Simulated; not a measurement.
Runs of the program on MnCo. The structure is cubic, space group Pm-3m (No. 221). Conventional cell: a = 2.854 Å, b = 2.854 Å, c = 2.854 Å, α = 90.00°, β = 90.00°, γ = 90.00°. Co (site symmetry m-3m) is surrounded by 8 Mn at 2.47 Å. Mn (site symmetry m-3m) has 8 Co at 2.47 Å as nearest neighbours. The cell comes from a database or a generator and needn't be the stable form of this composition.

```csv
task,level,cell,gap on the mesh (eV),pressure (GPa),moment (μB),relaxed volume (Å³/atom)
single point,PBEsol0,as given,none,(a),4.19,-
single point,B3LYP,as given,none,8.3,(b),-
single point,PBE0,as given,none,1.5,4.00,-
relaxation of cell and atoms,PBE0,relaxed,none,0.0,4.00,11.72
relaxation of cell and atoms,PBEsol0,relaxed,none,0.0,4.19,11.33
```

Alike in all rows: potentials or basis built-in PAW; spin collinear, ferromagnetic start; k mesh 5 × 5 × 5; cutoff (eV) 420; smearing fermi-dirac 0.05 eV; the mesh is coarse, so values aren't converged.

Task: Estimate the missing entries.

Result: (a) -4.6; (b) 4.40.

Caveats: all runs use coarse meshes; the magnetic or orbital state may not be the lowest; the PAW data sets come from PBE, with cores solved anew for the run's functional, which leaves a small shift of forces and pressure; the thresholds are loose for stress (some runs); the plane-wave basis is chosen anew once the cell has moved, so the energies of steps on either side of that aren't comparable (some runs).

A gap of «none» marks a metal or a gap under the smearing width.

Wall-clock times with 2 atoms in the input: PBE0 single point, 33 s; B3LYP single point, 48 s; PBEsol0 single point, 71 s; PBE0 cell relaxation, 1.7 min; PBEsol0 cell relaxation, 2.1 min. They ran on one NVIDIA H100 GPU, with 2 threads of AMD EPYC 7R13 (Zen 3). This isn't a like-for-like benchmark. The hosts were shared, and the program was a development build.
